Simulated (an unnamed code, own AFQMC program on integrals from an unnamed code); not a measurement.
**CHGe+ (triplet): quantum Monte Carlo beside coupled cluster, cc-pVDZ**

Aim: compute CHGe+ (triplet) with auxiliary-field quantum Monte Carlo on the same integrals as coupled cluster, and set the energies side by side.

The runs use the unnamed code, Gaussian basis, and an in-house AFQMC program on its integrals; all values are calculated; cc-pVDZ, frozen cores.

To be run: PBE (unrestricted); r2SCAN (unrestricted); PBE0 (unrestricted); B3LYP (unrestricted); wB97M-V (unrestricted); B2PLYP (unrestricted); CCSD(T) on UHF; CCSDT(Q) on UHF; CCSDTQ on UHF; CCSD(T) on UHF; CCSD(T) on UHF; PBE (unrestricted); r2SCAN (unrestricted); PBE0 (unrestricted); B3LYP (unrestricted); wB97M-V (unrestricted); B2PLYP (unrestricted); Phaseless AFQMC, CISD trial on UHF; Phaseless AFQMC, single-determinant trial on UHF; Free-projection AFQMC, first-order trial on UHF.

5 further runs of the same task are left out: 5 that didn't finish.

**1. The geometry**

The geometry is a PBE0/def2-TZVP stationary point (not a proven minimum) of the parent state, kept for this charge and spin. No spin-orbit coupling is included. The filled d shell of Ge may be among the frozen orbitals whatever the setting's name suggests; the logs give the count.

3 atoms, charge 1, spin multiplicity 3.

Atoms are counted from 1 here; the program's logs count them from 0.

Bond lengths: Ge1–C2 1.782 Å, Ge1–H3 1.541 Å. Angles: C2–Ge1–H3 180.0°.

**2. PBE (unrestricted)**

Contents of in.yaml:

```yaml
crystal:
  periodic: [false, false, false]
  atoms:
    - {symbol: Ge, position_ang: [0.000000, 0.000000, 0.080265]}
    - {symbol: C, position_ang: [0.000000, 0.000000, -1.701841]}
    - {symbol: H, position_ang: [0.000000, 0.000000, 1.621576]}
basis:
  gaussian: {orbitals: cc-pVDZ}
total_charge: 1
magnetization: {spin_polarized: true, initial_magnetization: 2}
hamiltonian: {xc: {name: PBE}}
output: {orbitals: {seedname: orbitals}}
```

Launch:

```bash
$ dft run in.yaml --threads 1 --pin off --events-out ev --progress --plain --max-ram 5120MiB --backend cpu
```

Log:

```text
Functional definition: PBE
  name "PBE"
  cite "Perdew, Burke & Ernzerhof, Phys. Rev. Lett. 77, 3865 (1996) doi:10.1103/PhysRevLett.77.3865"
  parent pbe
  parameter kappa = 0.804
  parameter beta = 0.06672455060314922
  exchange = pbe_x(kappa = kappa, mu = beta*pi^2/3)
  correlation = pbe_c(beta = beta)
504 factors; integrals over basis functions are off by at most 1.1e-3 eV
mean field evaluation 1: about -57534.8410 eV, gradient 3.9e1 eV
mean field evaluation 2: about -57469.1241 eV, gradient 7.4e1 eV
mean field evaluation 4: about -57545.3739 eV, gradient 5.6e0 eV
mean field evaluation 8: about -57545.6537 eV, gradient 2.6e-1 eV
mean field evaluation 16: about -57543.8593 eV, gradient 1.0e1 eV
mean field evaluation 32: about -57545.1277 eV, gradient 1.9e0 eV
mean field -57545.65415904 eV, -2114.7637844992 hartree, gradient 4.9e-5 eV, S^2 2.004379; 5 other end points of the search recorded, 0 dependent functions left out
reference -57545.65418845 eV, -2114.7637855803 hartree; 20, 18 occupied and 26, 28 virtual orbitals, 504 factors
Total energy: -57545.65418845 eV, -2114.7637855803 hartree
```

Wall time 1.8 s (1 thread of AMD EPYC 7R13 (Zen 3), shared host); peak memory 1.5 GiB.

From the report: ⟨S²⟩ of the determinant 2.004 (pure triplet: 2.00).

**3. r2SCAN (unrestricted)**

Changes to in.yaml since step 2:

```diff
@@ -10,3 +10,2 @@
 magnetization: {spin_polarized: true, initial_magnetization: 2}
-hamiltonian: {xc: {name: PBE}}
-output: {orbitals: {seedname: orbitals}}
+hamiltonian: {xc: {name: r2SCAN}}
```

Same command.

Log, cut to the lines that bear on the results:

```text
Functional definition: r2SCAN
  name "r2SCAN"
  cite "Furness, Kaplan, Ning, Perdew & Sun, J. Phys. Chem. Lett. 11, 8208 (2020) doi:10.1021/acs.jpclett.0c02405"
  cite "Furness, Kaplan, Ning, Perdew & Sun, J. Phys. Chem. Lett. 11, 9248 (2020) doi:10.1021/acs.jpclett.0c03077"
  parent r2scan
[...]
504 factors; integrals over basis functions are off by at most 1.1e-3 eV
[...]
mean field -57554.50627446 eV, -2115.0890937410 hartree, gradient 2.3e-5 eV, S^2 2.011352; 6 other end points of the search recorded, 0 dependent functions left out
reference -57554.50628384 eV, -2115.0890940855 hartree; 20, 18 occupied and 26, 28 virtual orbitals, 504 factors
Total energy: -57554.50628384 eV, -2115.0890940855 hartree
```

It took 5.5 s on 1 thread of AMD EPYC 7R13 (Zen 3), shared host; peak memory 1.5 GiB.

From the report: ⟨S²⟩ of the determinant 2.011 (pure triplet: 2.00).

**4. PBE0 (unrestricted)**

Changes to in.yaml since step 3:

```diff
@@ -10,2 +10,3 @@
 magnetization: {spin_polarized: true, initial_magnetization: 2}
-hamiltonian: {xc: {name: r2SCAN}}
+hamiltonian: {xc: {name: PBE0}}
+output: {orbitals: {seedname: orbitals}}
```

Launched as before.

Log:

```text
Functional definition: PBE0
  name "PBE0"
  cite "Adamo & Barone, J. Chem. Phys. 110, 6158 (1999) doi:10.1063/1.478522"
  cite "Perdew, Burke & Ernzerhof, Phys. Rev. Lett. 77, 3865 (1996) doi:10.1103/PhysRevLett.77.3865"
  parent pbe
  parameter a = 0.25
  parameter kappa = 0.804
  parameter beta = 0.06672455060314922
  exchange = (1 - a)*pbe_x(kappa = kappa, mu = beta*pi^2/3) + a*exact_x
  correlation = pbe_c(beta = beta)
504 factors; integrals over basis functions are off by at most 1.1e-3 eV
mean field evaluation 1: about -57539.9191 eV, gradient 3.1e1 eV
mean field evaluation 2: about -57497.9088 eV, gradient 6.5e1 eV
mean field evaluation 4: about -57546.9396 eV, gradient 1.5e0 eV
mean field evaluation 8: about -57546.9813 eV, gradient 2.2e-1 eV
mean field evaluation 16: about -57546.9820 eV, gradient 9.5e-4 eV
mean field -57546.98196895 eV, -2114.8125806136 hartree, gradient 3.9e-5 eV, S^2 2.005521; 1 other end points of the search recorded, 0 dependent functions left out
reference -57546.98199080 eV, -2114.8125814164 hartree; 20, 18 occupied and 26, 28 virtual orbitals, 504 factors
Total energy: -57546.98199080 eV, -2114.8125814164 hartree
```

Run time: 1.4 s. Hardware: 1 thread of AMD EPYC 7R13 (Zen 3), shared host; peak memory 1.5 GiB.

From the report: ⟨S²⟩ of the determinant 2.006 (pure triplet: 2.00).

**5. B3LYP (unrestricted)**

Changes to in.yaml since step 4:

```diff
@@ -10,3 +10,2 @@
 magnetization: {spin_polarized: true, initial_magnetization: 2}
-hamiltonian: {xc: {name: PBE0}}
-output: {orbitals: {seedname: orbitals}}
+hamiltonian: {xc: {name: B3LYP}}
```

Launched as before.

Log, cut to the lines that bear on the results:

```text
Functional definition: B3LYP
  name "B3LYP"
  cite "Stephens, Devlin, Chabalowski & Frisch, J. Phys. Chem. 98, 11623 (1994) doi:10.1021/j100096a001"
  cite "Becke, Phys. Rev. A 38, 3098 (1988) doi:10.1103/PhysRevA.38.3098"
  cite "Lee, Yang & Parr, Phys. Rev. B 37, 785 (1988) doi:10.1103/PhysRevB.37.785"
  cite "Vosko, Wilk & Nusair, Can. J. Phys. 58, 1200 (1980) doi:10.1139/p80-159"
[...]
504 factors; integrals over basis functions are off by at most 1.1e-3 eV
[...]
mean field -57556.73663791 eV, -2115.1710580859 hartree, gradient 2.5e-5 eV, S^2 2.003674; 1 other end points of the search recorded, 0 dependent functions left out
reference -57556.73681860 eV, -2115.1710647263 hartree; 20, 18 occupied and 26, 28 virtual orbitals, 504 factors
Total energy: -57556.73681860 eV, -2115.1710647263 hartree
```

Run time: 1.3 s. Hardware: 1 thread of AMD EPYC 7R13 (Zen 3), shared host; peak memory 1.5 GiB.

From the report: ⟨S²⟩ of the determinant 2.004 (pure triplet: 2.00).

**6. wB97M-V (unrestricted)**

Changes to in.yaml since step 5:

```diff
@@ -10,2 +10,3 @@
 magnetization: {spin_polarized: true, initial_magnetization: 2}
-hamiltonian: {xc: {name: B3LYP}}
+hamiltonian: {xc: {name: wB97M-V}}
+output: {orbitals: {seedname: orbitals}}
```

Same command.

Log, cut to the lines that bear on the results:

```text
Functional definition: wB97M-V
  name "wB97M-V"
  cite "Mardirossian & Head-Gordon, J. Chem. Phys. 144, 214110 (2016) doi:10.1063/1.4952647"
  cite "Becke, J. Chem. Phys. 107, 8554 (1997) doi:10.1063/1.475007"
  cite "Vydrov & Van Voorhis, J. Chem. Phys. 133, 244103 (2010) doi:10.1063/1.3521275"
  # Of w^i u^j: cxij and so on, Table III.
[...]
  gx(w, u) = 1 - cx + cx01*u + cx10*w
  gss(w, u) = css00 + css04*u^4 + css10*w + css20*w^2 + css43*w^4*u^3
  gos(w, u) = cos00 + cos10*w + (cos20 + cos21*u)*w^2 + (cos60 + cos61*u)*w^6
[...]
      + integral(e_c_pw_mod_opposite_spin*gos(b97_w_opposite, b97_u_opposite)) + vv10(b, c)
504 factors; integrals over basis functions are off by at most 1.1e-3 eV
141 factors; integrals over basis functions are off by at most 9.0e-6 eV
[...]
mean field -57551.86398903 eV, -2114.9919915423 hartree, gradient 2.0e-5 eV, S^2 2.003574; 1 other end points of the search recorded, 0 dependent functions left out
reference -57551.86401837 eV, -2114.9919926205 hartree; 20, 18 occupied and 26, 28 virtual orbitals, 504 factors
Total energy: -57551.86401837 eV, -2114.9919926205 hartree
```

It took 4.2 s on 1 thread of AMD EPYC 7R13 (Zen 3), shared host; peak memory 1.5 GiB.

From the report: ⟨S²⟩ of the determinant 2.004 (pure triplet: 2.00).

**7. B2PLYP (unrestricted)**

Changes to in.yaml since step 6:

```diff
@@ -10,3 +10,3 @@
 magnetization: {spin_polarized: true, initial_magnetization: 2}
-hamiltonian: {xc: {name: wB97M-V}}
-output: {orbitals: {seedname: orbitals}}
+hamiltonian: {xc: {name: B2PLYP}}
+correlation: {electrons: outside_noble_gas}
```

Launched as before.

Log, cut to the lines that bear on the results:

```text
Functional definition: B2PLYP
  name "B2PLYP"
  cite "Grimme, J. Chem. Phys. 124, 034108 (2006) doi:10.1063/1.2148954"
  cite "Becke, Phys. Rev. A 38, 3098 (1988) doi:10.1103/PhysRevA.38.3098"
  cite "Lee, Yang & Parr, Phys. Rev. B 37, 785 (1988) doi:10.1103/PhysRevB.37.785"
[...]
504 factors; integrals over basis functions are off by at most 1.1e-3 eV
[...]
mean field -57541.51529202 eV, -2114.6116839419 hartree, gradient 1.6e-6 eV, S^2 2.006254; 2 other end points of the search recorded, 0 dependent functions left out
15 core orbitals not correlated: weight in the atoms' cores, before any rotation towards them, 0.997 or more for the frozen orbitals, at most 0.002 for the correlated occupied ones
reference -57541.51540510 eV, -2114.6116880974 hartree; 5, 3 occupied and 26, 28 virtual orbitals, 504 factors
second order -5.60780484 eV of doubles, -0.00000000 eV of singles
Total energy: -57543.02951241 eV, -2114.6673305146 hartree
```

Run time: 1.4 s. Hardware: 1 thread of AMD EPYC 7R13 (Zen 3), shared host; peak memory 1.5 GiB.

From the report: ⟨S²⟩ of the determinant 2.006 (pure triplet: 2.00).

**8. CCSD(T) on UHF**

Changes to in.yaml since step 7:

```diff
@@ -10,3 +10,2 @@
 magnetization: {spin_polarized: true, initial_magnetization: 2}
-hamiltonian: {xc: {name: B2PLYP}}
-correlation: {electrons: outside_noble_gas}
+correlation: {method: ccsd_t, electrons: outside_noble_gas, hamiltonian_folder: ham}
```

Launch:

```bash
$ dft run in.yaml --threads 1 --pin off --events-out ev --progress --plain --max-ram 15360MiB --backend cuda --devices 0, --max-vram 18GiB
```

Log, cut to the lines that bear on the results:

```text
Functional definition: HF
  name "HF"
  cite "Fock, Z. Phys. 61, 126 (1930) doi:10.1007/BF01340294"
  parent pbe
[...]
504 factors; integrals over basis functions are off by at most 1.1e-3 eV
[...]
mean field -57505.26428872 eV, -2113.2794841424 hartree, gradient 2.2e-6 eV, S^2 2.019512; 13 other end points of the search recorded, 0 dependent functions left out
determinant -57505.26428872 eV, -2113.2794841424 hartree, with singles and doubles -57510.26328505 eV, -2113.4631938690 hartree
determinant -57505.25770463 eV, -2113.2792421817 hartree, with singles and doubles -57509.52023091 eV, -2113.4358871332 hartree
determinant -57502.47139118 eV, -2113.1768470509 hartree, with singles and doubles -57506.60013124 eV, -2113.3285754495 hartree
determinant -57502.30942407 eV, -2113.1708948694 hartree, with singles and doubles -57506.65849441 eV, -2113.3307202565 hartree
determinant -57502.12577040 eV, -2113.1641457215 hartree, with singles and doubles -57506.42378555 eV, -2113.3220948650 hartree
15 core orbitals not correlated: weight in the atoms' cores, before any rotation towards them, 0.998 or more for the frozen orbitals, at most 0.001 for the correlated occupied ones
reference -57505.26428872 eV, -2113.2794841424 hartree; 5, 3 occupied and 26, 28 virtual orbitals, 504 factors
second order -4.13119915 eV of doubles, -0.00000000 eV of singles
cycle   1  -4.99933157 eV  change   -3.4e-4 eV  update   1.7e-3
[...]
cycle   9  -5.00026554 eV  change    2.0e-6 eV  update   3.1e-6
perturbative correction -0.24393955 eV, -0.0089646132 hartree
Total energy: -57510.50849382 eV, -2113.4722051250 hartree
```

Wall time 21 s (1 × NVIDIA H100 80GB HBM3 with 1 thread of AMD EPYC 7R13 (Zen 3), shared host); peak host memory 1.5 GiB.

From the report: ⟨S²⟩ of the determinant 2.020 (pure triplet: 2.00); correlation -5.2442 eV; T1 0.031; largest double amplitude 0.09.

This run also writes the integrals to the folder ham.

**9. CCSDT(Q) on UHF**

Changes to in.yaml since step 8:

```diff
@@ -10,2 +10,2 @@
 magnetization: {spin_polarized: true, initial_magnetization: 2}
-correlation: {method: ccsd_t, electrons: outside_noble_gas, hamiltonian_folder: ham}
+correlation: {method: ccsdt_q, electrons: outside_noble_gas}
```

Same command.

Log, cut to the lines that bear on the results:

```text
Functional definition: HF
  name "HF"
  cite "Fock, Z. Phys. 61, 126 (1930) doi:10.1007/BF01340294"
  parent pbe
[...]
866 factors; integrals over basis functions are off by at most 2.4e-7 eV
[...]
mean field -57505.26440529 eV, -2113.2794884263 hartree, gradient 2.1e-6 eV, S^2 2.019513; 16 other end points of the search recorded, 0 dependent functions left out
determinant -57505.26440529 eV, -2113.2794884263 hartree, with singles and doubles -57510.26340988 eV, -2113.4631984565 hartree
determinant -57505.25782890 eV, -2113.2792467485 hartree, with singles and doubles -57509.52035769 eV, -2113.4358917922 hartree
determinant -57502.47152096 eV, -2113.1768518202 hartree, with singles and doubles -57506.60026644 eV, -2113.3285804179 hartree
determinant -57502.30954024 eV, -2113.1708991386 hartree, with singles and doubles -57506.65862202 eV, -2113.3307249459 hartree
determinant -57502.12591534 eV, -2113.1641510479 hartree, with singles and doubles -57506.42394083 eV, -2113.3221005714 hartree
determinant -57501.53520614 eV, -2113.1424428852 hartree, with singles and doubles -57505.98146695 eV, -2113.3058399563 hartree
15 core orbitals not correlated: weight in the atoms' cores, before any rotation towards them, 0.998 or more for the frozen orbitals, at most 0.001 for the correlated occupied ones
reference -57505.26440529 eV, -2113.2794884263 hartree; 5, 3 occupied and 26, 28 virtual orbitals, 866 factors
second order -4.13121286 eV of doubles, -0.00000000 eV of singles
cycle   1  -4.65831872 eV  change   -5.3e-1 eV  update   9.7e-2
[...]
cycle  20  -5.29676611 eV  change   -7.0e-7 eV  update   4.5e-7
perturbative correction -0.02508290 eV, -0.0009217795 hartree
Total energy: -57510.58625430 eV, -2113.4750627701 hartree
```

It took 25 s on 1 × NVIDIA H100 80GB HBM3 with 1 thread of AMD EPYC 7R13 (Zen 3), shared host; peak host memory 1.5 GiB.

From the report: ⟨S²⟩ of the determinant 2.020 (pure triplet: 2.00); correlation -5.3218 eV; T1 0.034; largest double amplitude 0.11.

**10. CCSDTQ on UHF**

Changes to in.yaml since step 9:

```diff
@@ -10,2 +10,2 @@
 magnetization: {spin_polarized: true, initial_magnetization: 2}
-correlation: {method: ccsdt_q, electrons: outside_noble_gas}
+correlation: {method: ccsdtq, electrons: outside_noble_gas}
```

The command is unchanged.

Log, cut to the lines that bear on the results:

```text
Functional definition: HF
  name "HF"
  cite "Fock, Z. Phys. 61, 126 (1930) doi:10.1007/BF01340294"
  parent pbe
[...]
866 factors; integrals over basis functions are off by at most 2.4e-7 eV
[...]
mean field -57505.26440529 eV, -2113.2794884263 hartree, gradient 2.1e-6 eV, S^2 2.019513; 16 other end points of the search recorded, 0 dependent functions left out
determinant -57505.26440529 eV, -2113.2794884263 hartree, with singles and doubles -57510.26340988 eV, -2113.4631984565 hartree
determinant -57505.25782890 eV, -2113.2792467485 hartree, with singles and doubles -57509.52035769 eV, -2113.4358917922 hartree
determinant -57502.47152096 eV, -2113.1768518202 hartree, with singles and doubles -57506.60026644 eV, -2113.3285804179 hartree
determinant -57502.30954024 eV, -2113.1708991386 hartree, with singles and doubles -57506.65862202 eV, -2113.3307249459 hartree
determinant -57502.12591534 eV, -2113.1641510479 hartree, with singles and doubles -57506.42394083 eV, -2113.3221005714 hartree
determinant -57501.53520614 eV, -2113.1424428852 hartree, with singles and doubles -57505.98146695 eV, -2113.3058399563 hartree
15 core orbitals not correlated: weight in the atoms' cores, before any rotation towards them, 0.998 or more for the frozen orbitals, at most 0.001 for the correlated occupied ones
reference -57505.26440529 eV, -2113.2794884263 hartree; 5, 3 occupied and 26, 28 virtual orbitals, 866 factors
second order -4.13121286 eV of doubles, -0.00000000 eV of singles
cycle   1  -4.65831872 eV  change   -5.3e-1 eV  update   9.7e-2
[...]
cycle  22  -5.32085427 eV  change   -3.5e-7 eV  update   4.2e-7
Total energy: -57510.58525956 eV, -2113.4750262142 hartree
```

It took 53 s on 1 × NVIDIA H100 80GB HBM3 with 1 thread of AMD EPYC 7R13 (Zen 3), shared host; peak host memory 1.5 GiB.

From the report: ⟨S²⟩ of the determinant 2.020 (pure triplet: 2.00); correlation -5.3209 eV; T1 0.034; largest double amplitude 0.11.

**11. CCSD(T) on UHF**

Changes to in.yaml since step 10:

```diff
@@ -7,5 +7,5 @@
 basis:
-  gaussian: {orbitals: cc-pVDZ}
+  gaussian: {orbitals: def2-TZVPP}
 total_charge: 1
 magnetization: {spin_polarized: true, initial_magnetization: 2}
-correlation: {method: ccsdtq, electrons: outside_noble_gas}
+correlation: {method: ccsd_t, electrons: outside_noble_gas}
```

The command is unchanged.

Log, cut to the lines that bear on the results:

```text
Functional definition: HF
  name "HF"
  cite "Fock, Z. Phys. 61, 126 (1930) doi:10.1007/BF01340294"
  parent pbe
[...]
594 factors; integrals over basis functions are off by at most 1.3e-3 eV
[...]
mean field -57506.40677773 eV, -2113.3214698391 hartree, gradient 2.6e-6 eV, S^2 2.678445; 17 other end points of the search recorded, 0 dependent functions left out
determinant -57506.40677773 eV, -2113.3214698391 hartree, with singles and doubles -57511.41039780 eV, -2113.5053494851 hartree
determinant -57506.39242940 eV, -2113.3209425477 hartree, with singles and doubles -57512.25906872 eV, -2113.5365375662 hartree
determinant -57506.07576480 eV, -2113.3093053383 hartree, with singles and doubles -57511.95961819 eV, -2113.5255329620 hartree
determinant -57504.08690812 eV, -2113.2362162033 hartree, with singles and doubles -57508.82910433 eV, -2113.4104886996 hartree
[...]
determinant -57502.77254939 eV, -2113.1879144108 hartree, with singles and doubles -57507.95565545 eV, -2113.3783900454 hartree
determinant -57506.40677773 eV, -2113.3214698391 hartree, with singles and doubles -57511.42890141 eV, -2113.5060294803 hartree
determinant -57506.39242940 eV, -2113.3209425477 hartree, with singles and doubles -57512.15515633 eV, -2113.5327188562 hartree
determinant -57506.07576480 eV, -2113.3093053383 hartree, with singles and doubles -57512.11672178 eV, -2113.5313064126 hartree
15 core orbitals not correlated: weight in the atoms' cores, before any rotation towards them, 0.998 or more for the frozen orbitals, at most 0.001 for the correlated occupied ones
reference -57506.39242940 eV, -2113.3209425477 hartree; 5, 3 occupied and 73, 75 virtual orbitals, 594 factors
second order -4.97041905 eV of doubles, -0.00000000 eV of singles
cycle   1  -5.76272678 eV  change    1.5e-7 eV  update   3.6e-6
perturbative correction -0.32556263 eV, -0.0119642060 hartree
Total energy: -57512.48071881 eV, -2113.5446830567 hartree
```

It took 31 s on 1 × NVIDIA H100 80GB HBM3 with 1 thread of AMD EPYC 7R13 (Zen 3), shared host; peak host memory 1.5 GiB.

From the report: ⟨S²⟩ of the determinant 2.023 (pure triplet: 2.00); correlation -6.0883 eV; T1 0.031; largest double amplitude 0.08.

**12. CCSD(T) on UHF**

Changes to in.yaml since step 11:

```diff
@@ -7,3 +7,3 @@
 basis:
-  gaussian: {orbitals: def2-TZVPP}
+  gaussian: {orbitals: "def2-QZVPP.json"}
 total_charge: 1
```

Launched as before.

Log, cut to the lines that bear on the results:

```text
Functional definition: HF
  name "HF"
  cite "Fock, Z. Phys. 61, 126 (1930) doi:10.1007/BF01340294"
  parent pbe
[...]
1137 factors; integrals over basis functions are off by at most 1.2e-3 eV
[...]
mean field -57507.60132093 eV, -2113.3653684919 hartree, gradient 2.1e-6 eV, S^2 2.680194; 17 other end points of the search recorded, 0 dependent functions left out
determinant -57507.60132093 eV, -2113.3653684919 hartree, with singles and doubles -57512.88065848 eV, -2113.5593805683 hartree
determinant -57507.58905065 eV, -2113.3649175675 hartree, with singles and doubles -57513.76576189 eV, -2113.5919075190 hartree
determinant -57507.26954201 eV, -2113.3531758414 hartree, with singles and doubles -57513.45325027 eV, -2113.5804229288 hartree
determinant -57505.29319146 eV, -2113.2805462986 hartree, with singles and doubles -57510.32380903 eV, -2113.4654180842 hartree
[...]
determinant -57503.96407347 eV, -2113.2317021131 hartree, with singles and doubles -57509.43303651 eV, -2113.4326827981 hartree
determinant -57507.60132093 eV, -2113.3653684919 hartree, with singles and doubles -57512.85181575 eV, -2113.5583206178 hartree
determinant -57507.58905065 eV, -2113.3649175675 hartree, with singles and doubles -57513.58564594 eV, -2113.5852883797 hartree
determinant -57507.26954201 eV, -2113.3531758414 hartree, with singles and doubles -57513.53455110 eV, -2113.5834106790 hartree
15 core orbitals not correlated: weight in the atoms' cores, before any rotation towards them, 0.998 or more for the frozen orbitals, at most 0.001 for the correlated occupied ones
reference -57507.58905065 eV, -2113.3649175675 hartree; 5, 3 occupied and 156, 158 virtual orbitals, 1137 factors
second order -5.28180055 eV of doubles, -0.00000000 eV of singles
cycle   1  -5.99659660 eV  change   -1.3e-6 eV  update   8.0e-6
perturbative correction -0.34776761 eV, -0.0127802239 hartree
Total energy: -57513.93341486 eV, -2113.5980686517 hartree
```

Wall time 41 s (1 × NVIDIA H100 80GB HBM3 with 1 thread of AMD EPYC 7R13 (Zen 3), shared host); peak host memory 1.5 GiB.

From the report: ⟨S²⟩ of the determinant 2.024 (pure triplet: 2.00); correlation -6.3444 eV; T1 0.030; largest double amplitude 0.08.

(Part 1 of 2 ends here.)
